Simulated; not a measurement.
# HfN: biaxial against axial strain

Aim: for HfN, map the energy over biaxial and axial strain.

Method: DFT r2SCAN, scalar-relativistic, plane waves, PAW.

## Step 1: The starting structure

Symmetry: F-43m, No. 216, cubic system. Conventional cell: a = 4.910 Å, b = 4.910 Å, c = 4.910 Å, α = 90.00°, β = 90.00°, γ = 90.00°. Hf (site symmetry -43m) is surrounded by 4 N at 2.13 Å. N (site symmetry -43m) is surrounded by 4 Hf at 2.13 Å.

As a file:

```
Hf N
1.0
     0.00000    2.45482    2.45482
     2.45482    0.00000    2.45482
     2.45482    2.45482    0.00000
Hf N
1 1
Direct
  0.00000 0.00000 0.00000
  0.75000 0.75000 0.75000
```

It goes back to an entry of the Materials Project, which need not be the stable form.

The cell is taken as given, not relaxed at this level.

## Step 2: The undisturbed cell

File input.yaml:

```yaml
crystal:
  lattice:
    - [0.0, 2.454822, 2.454822]
    - [2.454822, 0.0, 2.454822]
    - [2.454822, 2.454822, 0.0]
  atoms:
    - { symbol: Hf, position: [0.0, 0.0, 0.0] }
    - { symbol: "N", position: [0.75, 0.75, 0.75] }
basis:
  ecutwfc: 500
kpoints:
  mp_grid: { grid: [16, 16, 16] }
hamiltonian:
  xc: r2scan
scf:
  occupations: { method: gaussian, width: 0.15 }
output:
  forces: true
  stress: true
  eigenvalues: true
  write_density: true
  write_potential: true
  elf: true
  volumetric_format: npy
```

On the command line:

```console
dft run input.yaml --threads 1 --pin off --max-ram 2560MiB --backend cpu --events-out ev --progress --plain --runs-dir out
```

Log, cut to the lines that bear on the results:

```text
Warning: RAYON_NUM_THREADS=1 ignored (pool sized by the plan → 1); use --threads N
[...]
Pseudopotentials: kind: paw
Pseudopotential: Hf, paw, valence charge 26, recommended cutoff 500 eV (meta_gga), Hf.paw
Pseudopotential: N, paw, valence charge 5, recommended cutoff 500 eV (meta_gga), N.paw
Functional definition: r2SCAN
[...]
Crystal: 2 atoms, lattice volume = 29.586 Å³
Basis set: ecut = 500 eV, 749 PW (Γ), exchange–correlation on 108×108×108 points (64 copies of the dense FFT grid, shifted against one another)
Bands: 20, of which v1, the nominal top of the filled ones, is band 16 counted from 1 (15 counted from 0)
Symmetry: 24 space group operations
Space group: F-43m (ITA 216), of the structure as read, at distance tolerance 3.1e-5 Å
k-points: 145 of 4096 (time reversal used)
[...]
SCF iter   1: F=—  HF=-16121.128052 eV  |F-HF|=—  |Δ(HF+E_count)|=         —  Δρ=9.64e-3  dr2=1.66e-2  dr2_τ=1.17e-1  ethr=1.77e-3  ⟨swp⟩=4.1  Hψ=11129  notcnv=0
[...]
SCF iter   8: F=-16121.147904 eV  HF=-16121.147905 eV  |F-HF|=2.50e-8  |Δ(HF+E_count)|=   7.92e-8  Δρ=1.02e-5  dr2=4.40e-8  dr2_τ=1.98e-9  ethr=3.23e-10  ⟨swp⟩=9.9  Hψ=20835  notcnv=0
[...]
SCF converged after 8 iterations
Free energy (F): -16121.147904 eV
[...]
E sigma→0 (E₀):  -16121.144555 eV
Entropy (-TS):   -0.006700 eV (-3.350 meV/atom)
Fermi energy:    17.891404 eV
[...]
--- Forces (eV/Å), atoms counted from 1 ---
  atom   1  Hf    -0.00000000     0.00000000    -0.00000000
  atom   2  N      0.00000000    -0.00000000    -0.00000000
[...]
--- Stress (GPa, compression-positive) ---
       -2.165295       0.000000      -0.000000
        0.000000      -2.165295       0.000000
       -0.000000       0.000000      -2.165295
  P = ⅓ Tr σ = -2.1653 GPa (-21.653 kbar)
--- Band table (eV; the first three rows and the last of 145) ---
  k-point 0: bands = ["-46.5283", "-14.4277", "-14.4277", "-14.4277", "0.4924", "5.0589", "5.0589", "5.0589", "5.1276", "5.1276", "5.1276", "5.1941", "12.0586", "12.0586", "12.0586", "17.2181", "20.3141", "20.3141", "24.7540", "24.7540"]
[...]
```

It took 71 s on 1 thread of AMD EPYC (Zen 3), shared host; peak memory 0.5 GiB.

Axes a, b and c in the maps are those of this run's conventional cell (a, b, c = 4.910, 4.910, 4.910 Å).

Density in a lattice plane of the grid's cell (edges 4.91 and 4.91 Å, at 0.000 of the third edge), which holds Hf.

Values in e/Å³, 12 rows by 12 columns:
```
17.46  8.65  1.27  0.19  0.10  0.06  0.05  0.06  0.10  0.19  1.27  8.67
 2.33  1.27  0.37  0.21  0.15  0.10  0.07  0.10  0.15  0.21  0.37  1.27
 0.19  0.19  0.21  0.23  0.21  0.19  0.19  0.19  0.21  0.23  0.21  0.19
 0.07  0.10  0.15  0.21  0.37  1.27  2.33  1.27  0.37  0.21  0.15  0.10
 0.05  0.06  0.10  0.19  1.27  8.65 17.46  8.67  1.27  0.19  0.10  0.06
 0.04  0.05  0.07  0.19  2.33 17.46 35.50 17.46  2.33  0.19  0.07  0.05
 0.05  0.06  0.10  0.19  1.27  8.67 17.46  8.65  1.27  0.19  0.10  0.06
 0.07  0.10  0.15  0.21  0.37  1.27  2.33  1.27  0.37  0.21  0.15  0.10
 0.19  0.19  0.21  0.23  0.21  0.19  0.19  0.19  0.21  0.23  0.21  0.19
 2.33  1.27  0.37  0.21  0.15  0.10  0.07  0.10  0.15  0.21  0.37  1.27
17.46  8.67  1.27  0.19  0.10  0.06  0.05  0.06  0.10  0.19  1.27  8.65
35.50 17.46  2.33  0.19  0.07  0.05  0.04  0.05  0.07  0.19  2.33 17.46
```
Columns run along the first of these edges and rows up along the second, over one cell in 12 and 12 even steps from the bottom left corner. Atoms in the plane (fractional): Hf at (0.00, 0.00), Hf at (0.50, 0.50).

ELF in the same plane.

Values, 12 rows by 12 columns:
```
0.83 0.80 0.36 0.08 0.12 0.07 0.04 0.07 0.12 0.08 0.36 0.80
0.51 0.36 0.14 0.26 0.29 0.12 0.05 0.12 0.29 0.26 0.14 0.36
0.05 0.08 0.26 0.42 0.26 0.08 0.05 0.08 0.26 0.42 0.26 0.08
0.05 0.12 0.29 0.26 0.14 0.36 0.51 0.36 0.14 0.26 0.29 0.12
0.04 0.07 0.12 0.08 0.36 0.80 0.83 0.80 0.36 0.08 0.12 0.07
0.03 0.04 0.05 0.05 0.51 0.83 0.74 0.83 0.51 0.05 0.05 0.04
0.04 0.07 0.12 0.08 0.36 0.80 0.83 0.80 0.36 0.08 0.12 0.07
0.05 0.12 0.29 0.26 0.14 0.36 0.51 0.36 0.14 0.26 0.29 0.12
0.05 0.08 0.26 0.42 0.26 0.08 0.05 0.08 0.26 0.42 0.26 0.08
0.51 0.36 0.14 0.26 0.29 0.12 0.05 0.12 0.29 0.26 0.14 0.36
0.83 0.80 0.36 0.08 0.12 0.07 0.04 0.07 0.12 0.08 0.36 0.80
0.74 0.83 0.51 0.05 0.05 0.04 0.03 0.04 0.05 0.05 0.51 0.83
```
Columns run along the first of these edges and rows up along the second, over one cell in 12 and 12 even steps from the bottom left corner. Atoms in the plane (fractional): Hf at (0.00, 0.00), Hf at (0.50, 0.50).

Both are smooth fields of the valence electrons: close to the nuclei they are not physical.

Outside the cores ELF peaks at 0.82 in the shell around N, 0.7 Å from N; 0.69 between the atoms, 2.1 Å from Hf.

The reference gives a free energy of -16121.1479 eV, pressure -2.17 GPa, largest force 0.000 eV/Å and gap on the mesh none (metal).

## Step 3: Setting up biaxial against axial strain

The cell is strained by p along both x and y and by q along z, with fractional coordinates fixed.

## Step 4: p = -0.050, q = -0.050

File input.yaml:

```yaml
crystal:
  lattice:
    - [0.0, 2.3320809, 2.3320809]
    - [2.3320809, 0.0, 2.3320809]
    - [2.3320809, 2.3320809, 0.0]
  atoms:
    - { symbol: Hf, position: [0.0, 0.0, 0.0] }
    - { symbol: "N", position: [0.75, 0.75, 0.75] }
basis:
  ecutwfc: 500
kpoints:
  mp_grid: { grid: [16, 16, 16] }
hamiltonian:
  xc: r2scan
scf:
  occupations: { method: gaussian, width: 0.15 }
output:
  forces: true
  stress: true
  eigenvalues: true
```

On the command line:

```console
dft run input.yaml --threads 1 --pin off --max-ram 2560MiB --backend cpu --events-out ev --progress --plain --runs-dir out
```

Log, cut to the lines that bear on the results:

```text
Warning: RAYON_NUM_THREADS=1 ignored (pool sized by the plan → 1); use --threads N
[...]
[... 4 set-up lines as earlier in the session ...]
[...]
Crystal: 2 atoms, lattice volume = 25.367 Å³
Basis set: ecut = 500 eV, 645 PW (Γ), exchange–correlation on 100×100×100 points (64 copies of the dense FFT grid, shifted against one another)
Bands: 20, of which v1, the nominal top of the filled ones, is band 16 counted from 1 (15 counted from 0)
[... 1 set-up line as earlier in the session ...]
Space group: F-43m (ITA 216), of the structure as read, at distance tolerance 2.9e-5 Å
k-points: 145 of 4096 (time reversal used)
[...]
SCF iter   1: F=—  HF=-16120.692853 eV  |F-HF|=—  |Δ(HF+E_count)|=         —  Δρ=1.11e-2  dr2=2.17e-2  dr2_τ=1.76e-1  ethr=1.77e-3  ⟨swp⟩=4.4  Hψ=11185  notcnv=0
[...]
SCF iter   8: F=-16120.732776 eV  HF=-16120.732776 eV  |F-HF|=1.07e-8  |Δ(HF+E_count)|=   9.83e-8  Δρ=1.26e-5  dr2=5.06e-8  dr2_τ=1.37e-9  ethr=3.23e-10  ⟨swp⟩=4.7  Hψ=13693  notcnv=0
[...]
SCF converged after 8 iterations
Free energy (F): -16120.732776 eV
[...]
E sigma→0 (E₀):  -16120.730255 eV
Entropy (-TS):   -0.005042 eV (-2.521 meV/atom)
Fermi energy:    21.128967 eV
[...]
--- Forces (eV/Å), atoms counted from 1 ---
  atom   1  Hf    -0.00000000     0.00000000     0.00000000
  atom   2  N      0.00000000    -0.00000000    -0.00000000
[...]
--- Stress (GPa, compression-positive) ---
       38.593090       0.000000      -0.000000
        0.000000      38.593090       0.000000
       -0.000000      -0.000000      38.593090
  P = ⅓ Tr σ = 38.5931 GPa (385.931 kbar)
--- Band table (eV; the first three rows and the last of 145) ---
  k-point 0: bands = ["-42.7991", "-10.7105", "-10.7105", "-10.7105", "2.9092", "8.8192", "8.8192", "8.8192", "8.9372", "8.9372", "8.9372", "8.9764", "14.5288", "14.5288", "14.5288", "20.8954", "23.8975", "23.8975", "29.0328", "29.0328"]
[...]
```

Wall time 40 s (1 thread of AMD EPYC (Zen 3), shared host); peak memory 0.47 GiB.

## Step 5: At p = -0.050, q = 0.000

Edit input.yaml of step 4 so:

```diff
@@ -2,4 +2,4 @@
   lattice:
-    - [0.0, 2.3320809, 2.3320809]
-    - [2.3320809, 0.0, 2.3320809]
+    - [0.0, 2.3320809, 2.454822]
+    - [2.3320809, 0.0, 2.454822]
     - [2.3320809, 2.3320809, 0.0]
```

On the command line:

```console
dft run input.yaml --threads 1 --pin off --max-ram 2560MiB --backend cpu --events-out ev --progress --plain --runs-dir out
```

Log, cut to the lines that bear on the results:

```text
[...]
SCF converged after 8 iterations
Free energy (F): -16120.959147 eV
[...]
E sigma→0 (E₀):  -16120.956003 eV
Entropy (-TS):   -0.006289 eV (-3.144 meV/atom)
Fermi energy:    20.020201 eV
[...]
--- Forces (eV/Å), atoms counted from 1 ---
  atom   1  Hf    -0.00000000     0.00000000     0.00000000
  atom   2  N      0.00000000     0.00000000     0.00000000
[...]
--- Stress (GPa, compression-positive) ---
       25.164134       0.000000       0.000000
        0.000000      25.164134       0.000000
       -0.000000       0.000000      16.142308
  P = ⅓ Tr σ = 22.1569 GPa (221.569 kbar)
--- Band table (eV; the first three rows and the last of 349) ---
  k-point 0: bands = ["-44.0820", "-11.9933", "-11.9920", "-11.9920", "2.0648", "7.5217", "7.5273", "7.5273", "7.6199", "7.6240", "7.6240", "7.6723", "13.5870", "13.7441", "13.7441", "19.5995", "22.2844", "23.0361", "26.8833", "27.8746"]
[...]
```

It took 1.8 min on 1 thread of AMD EPYC (Zen 3), shared host; peak memory 0.6 GiB.

## Step 6: Point p = -0.050, q = 0.050

Edit input.yaml of step 5 so:

```diff
@@ -2,4 +2,4 @@
   lattice:
-    - [0.0, 2.3320809, 2.454822]
-    - [2.3320809, 0.0, 2.454822]
+    - [0.0, 2.3320809, 2.5775631]
+    - [2.3320809, 0.0, 2.5775631]
     - [2.3320809, 2.3320809, 0.0]
```

On the command line:

```console
dft run input.yaml --threads 1 --pin off --max-ram 2560MiB --backend cpu --events-out ev --progress --plain --runs-dir out
```

Log, cut to the lines that bear on the results:

```text
Warning: RAYON_NUM_THREADS=1 ignored (pool sized by the plan → 1); use --threads N
[...]
[... 4 set-up lines as earlier in the session ...]
[...]
Crystal: 2 atoms, lattice volume = 28.037 Å³
Basis set: ecut = 500 eV, 717 PW (Γ), exchange–correlation on 108×108×100 points (64 copies of the dense FFT grid, shifted against one another)
Bands: 20, of which v1, the nominal top of the filled ones, is band 16 counted from 1 (15 counted from 0)
Symmetry: 8 space group operations
Space group: I-4m2 (ITA 119), of the structure as read, at distance tolerance 3.0e-5 Å
k-points: 349 of 4096 (time reversal used)
[...]
SCF iter   1: F=—  HF=-16120.982101 eV  |F-HF|=—  |Δ(HF+E_count)|=         —  Δρ=1.00e-2  dr2=1.83e-2  dr2_τ=1.32e-1  ethr=1.77e-3  ⟨swp⟩=4.2  Hψ=26883  notcnv=0
[...]
SCF iter   8: F=-16121.009072 eV  HF=-16121.009072 eV  |F-HF|=9.63e-9  |Δ(HF+E_count)|=   1.80e-7  Δρ=9.21e-6  dr2=3.13e-8  dr2_τ=1.30e-9  ethr=3.23e-10  ⟨swp⟩=6.5  Hψ=32176  notcnv=0
[...]
SCF converged after 8 iterations
Free energy (F): -16121.009072 eV
[...]
E sigma→0 (E₀):  -16121.005206 eV
Entropy (-TS):   -0.007732 eV (-3.866 meV/atom)
Fermi energy:    19.017698 eV
[...]
--- Forces (eV/Å), atoms counted from 1 ---
  atom   1  Hf    -0.00000000     0.00000000     0.00000000
  atom   2  N      0.00000000     0.00000000    -0.00000000
[...]
--- Stress (GPa, compression-positive) ---
       15.100263       0.000000       0.000000
       -0.000000      15.100263       0.000000
        0.000000       0.000000      -3.616674
  P = ⅓ Tr σ = 8.8613 GPa (88.613 kbar)
--- Band table (eV; the first three rows and the last of 349) ---
  k-point 0: bands = ["-45.2742", "-13.1795", "-13.1795", "-13.1756", "1.3221", "6.3213", "6.3250", "6.3250", "6.4002", "6.4070", "6.4070", "6.4608", "12.7576", "13.0845", "13.0845", "18.3714", "20.8839", "22.2023", "24.9278", "26.7431"]
[...]
```

Run time: 1.8 min. Hardware: 1 thread of AMD EPYC (Zen 3), shared host; peak memory 0.63 GiB.

## Step 7: p = 0.000, q = -0.050

Edit input.yaml of step 6 so:

```diff
@@ -2,5 +2,5 @@
   lattice:
-    - [0.0, 2.3320809, 2.5775631]
-    - [2.3320809, 0.0, 2.5775631]
-    - [2.3320809, 2.3320809, 0.0]
+    - [0.0, 2.454822, 2.3320809]
+    - [2.454822, 0.0, 2.3320809]
+    - [2.454822, 2.454822, 0.0]
   atoms:
```

On the command line:

```console
dft run input.yaml --threads 1 --pin off --max-ram 2560MiB --backend cpu --events-out ev --progress --plain --runs-dir out
```

Log, cut to the lines that bear on the results:

```text
Warning: RAYON_NUM_THREADS=1 ignored (pool sized by the plan → 1); use --threads N
[...]
[... 4 set-up lines as earlier in the session ...]
[...]
Crystal: 2 atoms, lattice volume = 28.107 Å³
Basis set: ecut = 500 eV, 717 PW (Γ), exchange–correlation on 100×100×108 points (64 copies of the dense FFT grid, shifted against one another)
Bands: 20, of which v1, the nominal top of the filled ones, is band 16 counted from 1 (15 counted from 0)
[... 2 set-up lines as earlier in the session ...]
k-points: 349 of 4096 (time reversal used)
[...]
SCF iter   1: F=—  HF=-16121.069084 eV  |F-HF|=—  |Δ(HF+E_count)|=         —  Δρ=9.88e-3  dr2=1.75e-2  dr2_τ=1.33e-1  ethr=1.77e-3  ⟨swp⟩=4.1  Hψ=26781  notcnv=0
[...]
SCF iter   8: F=-16121.095418 eV  HF=-16121.095418 eV  |F-HF|=6.05e-9  |Δ(HF+E_count)|=   1.56e-7  Δρ=8.24e-6  dr2=2.44e-8  dr2_τ=1.00e-9  ethr=3.23e-10  ⟨swp⟩=6.2  Hψ=31337  notcnv=0
[...]
SCF converged after 8 iterations
Free energy (F): -16121.095418 eV
[...]
E sigma→0 (E₀):  -16121.092364 eV
Entropy (-TS):   -0.006107 eV (-3.054 meV/atom)
Fermi energy:    18.940189 eV
[...]
--- Forces (eV/Å), atoms counted from 1 ---
  atom   1  Hf    -0.00000000     0.00000000     0.00000000
  atom   2  N      0.00000000    -0.00000000    -0.00000000
[...]
--- Stress (GPa, compression-positive) ---
        6.165199       0.000000       0.000000
        0.000000       6.165199       0.000000
        0.000000       0.000000      13.757799
  P = ⅓ Tr σ = 8.6961 GPa (86.961 kbar)
--- Band table (eV; the first three rows and the last of 349) ---
  k-point 0: bands = ["-45.3238", "-13.2376", "-13.2265", "-13.2265", "1.2605", "6.2717", "6.2717", "6.2754", "6.3529", "6.3529", "6.3570", "6.4129", "12.8220", "12.8220", "12.9599", "18.3841", "21.1116", "21.8061", "25.8189", "25.8189"]
[...]
```

Wall time 99 s (1 thread of AMD EPYC (Zen 3), shared host); peak memory 0.62 GiB.

## Step 8: Point p = 0.000, q = 0.050

Edit input.yaml of step 7 so:

```diff
@@ -2,4 +2,4 @@
   lattice:
-    - [0.0, 2.454822, 2.3320809]
-    - [2.454822, 0.0, 2.3320809]
+    - [0.0, 2.454822, 2.5775631]
+    - [2.454822, 0.0, 2.5775631]
     - [2.454822, 2.454822, 0.0]
@@ -20 +20,5 @@
   eigenvalues: true
+  write_density: true
+  write_potential: true
+  elf: true
+  volumetric_format: npy
```

On the command line:

```console
dft run input.yaml --threads 1 --pin off --max-ram 2560MiB --backend cpu --events-out ev --progress --plain --runs-dir out
```

Log, cut to the lines that bear on the results:

```text
[...]
SCF converged after 8 iterations
Free energy (F): -16121.060237 eV
[...]
E sigma→0 (E₀):  -16121.056535 eV
Entropy (-TS):   -0.007406 eV (-3.703 meV/atom)
Fermi energy:    16.952971 eV
[...]
--- Forces (eV/Å), atoms counted from 1 ---
  atom   1  Hf    -0.00000000     0.00000000     0.00000000
  atom   2  N      0.00000000     0.00000000     0.00000000
[...]
--- Stress (GPa, compression-positive) ---
       -7.985922      -0.000000       0.000000
       -0.000000      -7.985922       0.000000
        0.000000       0.000000     -16.530063
  P = ⅓ Tr σ = -10.8340 GPa (-108.340 kbar)
--- Band table (eV; the first three rows and the last of 349) ---
  k-point 0: bands = ["-47.6453", "-15.5393", "-15.5393", "-15.5257", "-0.1842", "3.9337", "3.9337", "3.9346", "3.9908", "3.9935", "3.9935", "4.0642", "11.2665", "11.4153", "11.4153", "16.1405", "18.9701", "19.5459", "22.9543", "23.7225"]
[...]
```

Run time: 2.4 min. Hardware: 1 thread of AMD EPYC (Zen 3), shared host; peak memory 0.64 GiB.

Axes a, b and c in the maps are those of this run's conventional cell (a, b, c = 3.472, 3.472, 5.155 Å).

Density in a lattice plane of the grid's cell (edges 3.47 and 5.16 Å, at 0.000 of the third edge), which holds Hf and N.

Ten even steps from ' ' (0.03 e/Å³) to '@' (35.47 e/Å³):
```
##**--..                  ..--**
--::..                      ..::
                                
                                
                                
                                
                                
                                
                                
                                
                                
                                
                                
                                
                                
                                
                                
--::..                      ..::
##**--..                  ..--**
@@%%==..                  ..==%%
```
Columns run along the first of these edges and rows up along the second, over one cell in 16 and 20 even steps from the bottom left corner. Atoms in the plane (fractional): Hf at (0.00, 0.00), N at (0.50, 0.75).

ELF in the same plane.

Ten even steps from '0' (0.02) to '9' (0.84):
```
9997423676324799
9985247999742589
6642379999973246
1112698636896211
0015897303798510
0026898535898620
0025799999997520
0013678999876310
0001356777653100
0000123444321000
0000122333221000
0000123444321000
0001245666542100
0001246777642100
0000246787642000
1111125777521111
6653113565311356
9997311343113799
9998521232125899
8998511343115899
```
Columns run along the first of these edges and rows up along the second, over one cell in 16 and 20 even steps from the bottom left corner. Atoms in the plane (fractional): Hf at (0.00, 0.00), N at (0.50, 0.75).

Both are smooth fields of the valence electrons: close to the nuclei they are not physical.

Maxima of ELF outside the ion cores: 0.83 in the shell around N, 0.7 Å from N; 0.71 between the atoms, 2.1 Å from Hf.

## Step 9: p = 0.050, q = -0.050

File input.yaml:

```yaml
crystal:
  lattice:
    - [0.0, 2.5775631, 2.3320809]
    - [2.5775631, 0.0, 2.3320809]
    - [2.5775631, 2.5775631, 0.0]
  atoms:
    - { symbol: Hf, position: [0.0, 0.0, 0.0] }
    - { symbol: "N", position: [0.75, 0.75, 0.75] }
basis:
  ecutwfc: 500
kpoints:
  mp_grid: { grid: [16, 16, 16] }
hamiltonian:
  xc: r2scan
scf:
  occupations: { method: gaussian, width: 0.15 }
output:
  forces: true
  stress: true
  eigenvalues: true
```

On the command line:

```console
dft run input.yaml --threads 1 --pin off --max-ram 2560MiB --backend cpu --events-out ev --progress --plain --runs-dir out
```

Log, cut to the lines that bear on the results:

```text
[...]
SCF converged after 8 iterations
Free energy (F): -16120.995854 eV
[...]
E sigma→0 (E₀):  -16120.992503 eV
Entropy (-TS):   -0.006702 eV (-3.351 meV/atom)
Fermi energy:    17.032508 eV
[...]
--- Forces (eV/Å), atoms counted from 1 ---
  atom   1  Hf    -0.00000000     0.00000000     0.00000000
  atom   2  N      0.00000000     0.00000000     0.00000000
[...]
--- Stress (GPa, compression-positive) ---
      -15.564456      -0.000000       0.000000
       -0.000000     -15.564456       0.000000
        0.000000       0.000000      -1.457959
  P = ⅓ Tr σ = -10.8623 GPa (-108.623 kbar)
--- Band table (eV; the first three rows and the last of 349) ---
  k-point 0: bands = ["-47.5935", "-15.5082", "-15.4697", "-15.4697", "-0.1271", "3.9856", "3.9856", "3.9864", "4.0429", "4.0429", "4.0484", "4.1141", "11.3813", "11.3813", "11.6325", "16.1916", "18.7118", "19.8525", "22.9920", "22.9921"]
[...]
```

It took 1.8 min on 1 thread of AMD EPYC (Zen 3), shared host; peak memory 0.65 GiB.

(Continued in part 2 of 2.)
